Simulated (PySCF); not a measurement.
# Accurate constants of PbO, step by step

What constants does extrapolated CCSD(T) give for PbO, and what does each step add?

Method: CCSD(T) on RHF, scalar-relativistic core potentials; program: PySCF 2.14.0.

## (1) The job

| Item | Value |
| --- | --- |
| molecule | PbO |
| state | singlet, unpaired electrons none |
| smaller basis | Pb cc-pwCVDZ-PP with ECP60, O aug-cc-pVDZ |
| larger basis | Pb cc-pwCVTZ-PP with ECP60, O aug-cc-pVTZ |
| frozen core orbitals | 5 |
| extrapolation | correlation as n⁻³ (n = 2, 3), Hartree–Fock as (n+1)·exp(−9√n) |
| corrections | core–valence correlation |
| distances (Å) | 1.6915, 1.7683, 1.8452, 1.9221, 1.9990, 2.0951, 2.1912 |
| masses (u) | 207.9766, 15.9949 |
| dissociation limit | Pb + O |

Started as:

```bash
> OMP_NUM_THREADS=4 python comp.py task.json out
```

## (2) Coupled cluster at each distance

Q: Predict the outcome of this session. Wanted: for each run, Re; ωe; ωexe; αe; De.

As calculated:

```csv
level,Re (Å),ωe (cm⁻¹),ωexe (cm⁻¹),αe (cm⁻¹),De (eV)
"CCSD(T), smaller basis",1.9492,704.2,3.28,0.00179,4.759
"CCSD(T), larger basis",1.9267,732.1,3.33,0.00179,5.031
HF/CBS,1.8647,876.4,2.77,0.00148,0.962
MP2/CBS,1.9295,731.7,0.536,0.00146,5.823
CCSD/CBS,1.8963,801.4,2.83,0.00157,4.520
CCSD(T)/CBS,1.9216,739.1,3.31,0.00179,5.132
CCSD(T)/CBS+CV,1.9210,739.2,3.32,0.00179,5.141
```

Differences from the measured constants:

```csv
level,Re (mÅ),ωe (%)
"CCSD(T), smaller basis",+27,-2.3
"CCSD(T), larger basis",+5,+1.5
HF/CBS,-57,+21.6
MP2/CBS,+8,+1.5
CCSD/CBS,-26,+11.2
CCSD(T)/CBS,0,+2.5
CCSD(T)/CBS+CV,-1,+2.5
```

What this shows: The last step gives Re = 1.9210 Å, ωe = 739.2 cm⁻¹ and De = 5.141 eV; the smaller basis alone is off from it by +28.2 mÅ and -0.38 eV. Near the minimum the mean field binds by 0.90 eV and correlation adds 4.23 eV of binding. Measured (Huber and Herzberg, Constants of Diatomic Molecules, 1979): Re = 1.921813 Å, ωe = 721.0 cm⁻¹, so the last step misses by -0.8 mÅ and +18.2 cm⁻¹. T1 is 0.039, large enough to doubt a single reference. Spin–orbit coupling and excitations beyond (T) are left out.

**Sources of the measured values.**

Huber and Herzberg, Constants of Diatomic Molecules, 1979 reports, for the gas: bond length Re 1.92181 Å; harmonic wavenumber ωe 721 cm⁻¹.
